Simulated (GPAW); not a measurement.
# AgRh (P-6m2) in GPAW: settings compared, part 2 of 2

GPAW 26.7.0.

### Step 3. Equation of state, LDA

File run.py:

```python
from ase import Atoms
from ase.eos import EquationOfState
from ase.io import Trajectory
from ase.units import GPa
from gpaw import GPAW, PW

atoms = Atoms(['Ag', 'Rh'],
              cell=[[2.7775881998, 0.0, 0.0],
                    [-1.3887940999, 2.4054619423, 0.0],
                    [0.0, 0.0, 4.808602]],
              scaled_positions=[[0.0, 0.0, 0.5],
                                [0.6666666667, 0.3333333333, 0.0]],
              pbc=True)

traj = Trajectory('eos.traj', 'w')
volumes, energies = [], []
for x in [0.94, 0.96, 0.98, 1.0, 1.02, 1.04, 1.06]:
    a = atoms.copy()
    a.set_cell(atoms.cell * x**(1 / 3), scale_atoms=True)
    calc = GPAW(mode=PW(600),
                xc='LDA',
                kpts={'size': (9, 9, 5), 'gamma': True},
                occupations={'name': 'fermi-dirac', 'width': 0.05},
                nbands=29,
                convergence={'density': 1e-05, 'energy': 1e-05},
                maxiter=150,
                txt=f'eos-{x:.2f}.txt')
    a.calc = calc
    energies.append(a.get_potential_energy(force_consistent=True))
    volumes.append(a.get_volume())
    p = -a.get_stress()[:3].mean() / GPa
    calc.write(f'eos-{x:.2f}.gpw')
    traj.write(a)
    print(f'{x:.2f} {volumes[-1]:10.4f} A^3 {energies[-1]:14.6f} eV {p:9.3f} GPa', flush=True)

v0, e0, B = EquationOfState(volumes, energies, eos='birchmurnaghan').fit()
print(f'V0 = {v0:.4f} A^3, E0 = {e0:.6f} eV, B0 = {B / GPa:.2f} GPa')
```

Potentials or basis: the program's PAW data sets (release 1.2.1) made for this functional, pw.

On the command line:

```bash
> OMP_NUM_THREADS=1 python run.py
```

What it wrote:

```text
__  _  _
 | _ |_)|_||  |
 |__||  | ||/\| - 26.7.0

Input parameters:
  mode=PW(ecut=600.0),
  convergence={'density': 1e-05, 'energy': 1e-05},
  kpts=MonkhorstPack(size=(9, 9, 5), gamma=True),
  maxiter=150,
  nbands=29,
  occupations=Occupations(name='fermi-dirac', width=0.05),
  xc=XC(name='LDA')

Diagonalizing LCAO Hamiltonian
Converting LCAO to pw mode

       Ag

           Rh

Atoms  # Å, Bohr magnetons
|   | symbol |        x |        y |        z |    initial magnetic moments |
|---|--------|----------|----------|----------|-----------------------------|
| 0 |     Ag | 0.000000 | 0.000000 | 2.355220 | ( 0.0000,  0.0000,  0.0000) |
| 1 |     Rh | 1.360443 | 0.785452 | 0.000000 | ( 0.0000,  0.0000,  0.0000) |

Unit cell  # Å
| periodic |         x |        y |        z |  lengths |     angles |
|----------|-----------|----------|----------|----------|------------|
|      yes |  2.720887 | 0.000000 | 0.000000 | 2.720887 |  90.000000 |
|      yes | -1.360443 | 2.356357 | 0.000000 | 2.720887 |  90.000000 |
|      yes |  0.000000 | 0.000000 | 4.710440 | 4.710440 | 120.000000 |

Number of symmetries: 12
Symmetry operations  # r_c * U_cc + t_c -> r_c
|    | kind |            matrix            |
|----|------|------------------------------|
|  0 |  σ   |  1, 1, 0,  0,-1, 0,  0, 0, 1 |
|  1 |  C2  |  1, 1, 0,  0,-1, 0,  0, 0,-1 |
|  2 |  E   |  1, 0, 0,  0, 1, 0,  0, 0, 1 |
|  3 |  σ   |  1, 0, 0,  0, 1, 0,  0, 0,-1 |
|  4 |  C3  |  0, 1, 0, -1,-1, 0,  0, 0, 1 |
|  5 |  S3  |  0, 1, 0, -1,-1, 0,  0, 0,-1 |
|  6 |  σ   |  0,-1, 0, -1, 0, 0,  0, 0, 1 |
|  7 |  C2  |  0,-1, 0, -1, 0, 0,  0, 0,-1 |
|  8 |  σ   | -1, 0, 0,  1, 1, 0,  0, 0, 1 |
|  9 |  C2  | -1, 0, 0,  1, 1, 0,  0, 0,-1 |
| 10 |  C3  | -1,-1, 0,  1, 0, 0,  0, 0, 1 |
| 11 |  S3  | -1,-1, 0,  1, 0, 0,  0, 0,-1 |

BZ-sampling:
  Number of BZ points: 405
  Number of IBZ points: 36

  Monkhorst-Pack size: [9, 9, 5]
  Monkhorst-Pack shift: [0, 0, 0]

K-points  # in reciprocal-cell coordinates
|     |                                coordinates |     weight |
|-----|--------------------------------------------|------------|
|   0 | (  0.00000000,   0.00000000,   0.00000000) | 0.00246914 |
|   1 | (  0.00000000,   0.00000000,   0.20000000) | 0.00493827 |
|   2 | (  0.00000000,   0.00000000,   0.40000000) | 0.00493827 |
|   3 | (  0.11111111,   0.00000000,   0.00000000) | 0.01481481 |
|   4 | (  0.11111111,   0.00000000,   0.20000000) | 0.02962963 |
|   5 | (  0.11111111,   0.00000000,   0.40000000) | 0.02962963 |
|   6 | (  0.22222222,  -0.11111111,   0.00000000) | 0.01481481 |
|   7 | (  0.22222222,  -0.11111111,   0.20000000) | 0.02962963 |
|   8 | (  0.22222222,  -0.11111111,   0.40000000) | 0.02962963 |
|   9 | (  0.22222222,   0.00000000,   0.00000000) | 0.01481481 |
| ... |                                            |            |
|  35 | (  0.44444444,   0.44444444,   0.40000000) | 0.02962963 |

Plane wave coefficients: 1039
Cutoff: 600.0 eV

Spin-components: 1 (collinear spins)
Bands:           29
Projectors:      12
Spin-degeneracy: 2
Datatype:        complex128

Parallelization:
  kpt:    1
  domain: 1
  band:   1

Density:
  Valence electrons: 32.0
  Components: 1
  Grid points: [16 16 27]
  Charge: 0.0  # |e|

Potential:
  Grid points: [16 16 27]

species:
  Ag:
    name:    Silver
    Z:       47.0
    valence: 17
    core:    30
    charge:  0.0  # [|e|]
    compensation charges:
      type: gauss
      rc: 0.40  # [Å]
      lmax: 2
    cutoffs:
      filter: 2.35  # [Å]
      core: 2.19  # [Å]
    projectors
    | kind |    occ | energy [eV] | rcut [Å] |
    |------|--------|-------------|----------|
    |   5s |  1.000 |      -4.708 |    1.286 |
    |   4p |  6.000 |     -58.678 |    1.328 |
    |   5p |  0.000 |      -0.844 |    1.328 |
    |   4d | 10.000 |      -7.664 |    1.180 |
    |    s |        |      22.503 |    1.286 |
    |    d |        |      19.547 |    1.180 |

    Using partial waves for Ag as LCAO basis

  Rh:
    name:    Rhodium
    Z:       45.0
    valence: 15
    core:    30
    charge:  0.0  # [|e|]
    compensation charges:
      type: gauss
      rc: 0.38  # [Å]
      lmax: 2
    cutoffs:
      filter: 2.48  # [Å]
      core: 2.35  # [Å]
    projectors
    | kind |    occ | energy [eV] | rcut [Å] |
    |------|--------|-------------|----------|
    |   5s |  1.000 |      -4.582 |    1.270 |
    |   4p |  6.000 |     -50.540 |    1.381 |
    |   5p |  0.000 |      -0.969 |    1.381 |
    |   4d |  8.000 |      -6.147 |    1.244 |
    |    s |        |      22.630 |    1.270 |
    |    d |        |      21.064 |    1.244 |

    Using partial waves for Rh as LCAO basis

Reference energy: -274473.662487  # eV

eigensolver:
  PPCG
  Converge bands: occupied
  niter=2

density mixing:
  MSR1-Mixer
  Pratt-step length: 0.05
  Maximum mixing coefficient: 0.75
  Old densities: 10
  SVD Regularization: 0.005
  Good broyden scale: 1.0
  Trust region scale: 1.0
  Backstep threshold: 4.0
  History deletion threshold: 6.0
  Fourier metric: weight=20.0, sigma=0.015

occupation numbers:
  Fermi-Dirac:
    width: 0.0500  # eV

poisson solver:
  ecut: 4800.0  # eV

xc functional:
  name: None

convergence criteria:
- Maximum integral of absolute [dens]ity change: 1e-05 electrons / valence electron
- Maximum [total energy] change in last 3 cyles: 1e-05 eV / valence electron
- Maximum integral of absolute [eigenst]ate change: 4e-08 eV^2 / valence electron
maximum number of iterations: 150

SCF iterations
|iter     | |      energy | eigst |  dens |
|---------|-|-------------|-------|-------|
|iter:   1| |  -13.143799 | -0.08 |       |
|iter:   2| |  -12.886526 | -2.87 | -1.19 |
|iter:   3| |  -12.439206 | -2.17 | -1.25 |
|iter:   4| |  -12.152903 | -3.03 | -1.56 |
|iter:   5| |  -12.137073 | -3.92 | -2.10 |
|iter:   6| |  -12.133594 | -4.42 | -2.49 |
|iter:   7| |  -12.133498 | -5.20 | -2.98 |
|iter:   8| |  -12.133500c| -7.34 | -4.02 |
|iter:   9| |  -12.133512c| -8.10c| -4.40 |
|iter:  10| |  -12.133512c| -7.80c| -4.97 |
|iter:  11| |  -12.133512c| -8.76c| -5.53c|

Converged in 11 steps
Energy contributions relative to reference atoms: (reference = -274473.662487)

Energy contributions:
  Kinetic:          -5.531460
  Coulomb:           2.649732
  Zero:             -0.073705
  External:          0.000000
  Xc:               -9.163824
  Entropy:          -0.028508
  Spinorbit:         0.000000
  ----------------------------
  Free energy:     -12.147766
  Extrapolated:    -12.133512

dipole moment: (-1.312075, -9.160785, -14.222177)  # |e|*Ang

Fermi level: 9.377
Eigenvalues  # (at kpt = [0.000, 0.000, 0.000])
| band index |      eig [eV] | occ [0-2] |
|------------|---------------|-----------|
|          0 |       -45.708 |     2.000 |
|        ... |               |           |
|          8 |         4.874 |     2.000 |
|          9 |         4.874 |     2.000 |
|         10 |         5.799 |     2.000 |
|         11 |         6.187 |     2.000 |
|         12 |         6.187 |     2.000 |
|         13 |         7.235 |     2.000 |
[... 8 lines left out ...]
|         22 |        31.756 |     0.000 |
|         23 |        31.756 |     0.000 |
|        ... |               |           |
|         28 |        34.814 |     0.000 |

No gap
No difference between direct/indirect transitions

Stress tensor  # eV/Ang^3
|         x |        y |        z |
|-----------|----------|----------|
|  0.034914 | 0.000000 | 0.000000 |
| -0.000000 | 0.034914 | 0.000000 |
|  0.000000 | 0.000000 | 0.034694 |

# Writing to eos-0.94.gpw (mode='')
```

Wall time 73 s (1 thread of Intel Xeon 6975P-C (Granite Rapids), shared host); peak memory 0.23 GiB.

What came out:

```
Equilibrium volume                        : 14.67 Å³/atom (rough: see the caveat)
Bulk modulus at fixed shape and positions : 208 GPa (rough)
```

Energy against volume, from the lowest point:
```csv
volume (Å³/atom),energy (meV/atom)
15.100,0.00
15.421,14.72
15.743,36.03
16.064,63.03
16.385,94.98
16.707,131.19
17.028,171.09
```

Caveat: the minimum lies near or beyond the end of the volumes run; the cell was scaled at fixed shape and fractional positions, which overstates the stiffness of a crystal with free parameters, most of all of layers and chains.

### Step 4. Equation of state, PBE

run.py, as its differences from that of step 3:

```diff
@@ -20,3 +20,3 @@
     calc = GPAW(mode=PW(600),
-                xc='LDA',
+                xc='PBE',
                 kpts={'size': (9, 9, 5), 'gamma': True},
```

Potentials or basis: GPAW PAW data sets (gpaw-data 1.2.1), pw.

On the command line:

```bash
> OMP_NUM_THREADS=1 python run.py
```

Run time: 73 s. Hardware: 1 thread of Intel Xeon 6975P-C (Granite Rapids), shared host; peak memory 0.23 GiB.

Results (log left out):

```
Equilibrium volume                        : 15.90 Å³/atom
Bulk modulus at fixed shape and positions : 155 GPa
Pressure derivative of the bulk modulus   : 5.4
```

Energy against volume, from the lowest point:
| volume (Å³/atom) | energy (meV/atom) |
| --- | --- |
| 15.100 | 20.92 |
| 15.421 | 6.65 |
| 15.743 | 0.00 |
| 16.064 | 0.06 |
| 16.385 | 6.00 |
| 16.707 | 17.11 |
| 17.028 | 32.74 |

Caveat: the cell was scaled at fixed shape and fractional positions, which overstates the stiffness of a crystal with free parameters, most of all of layers and chains.
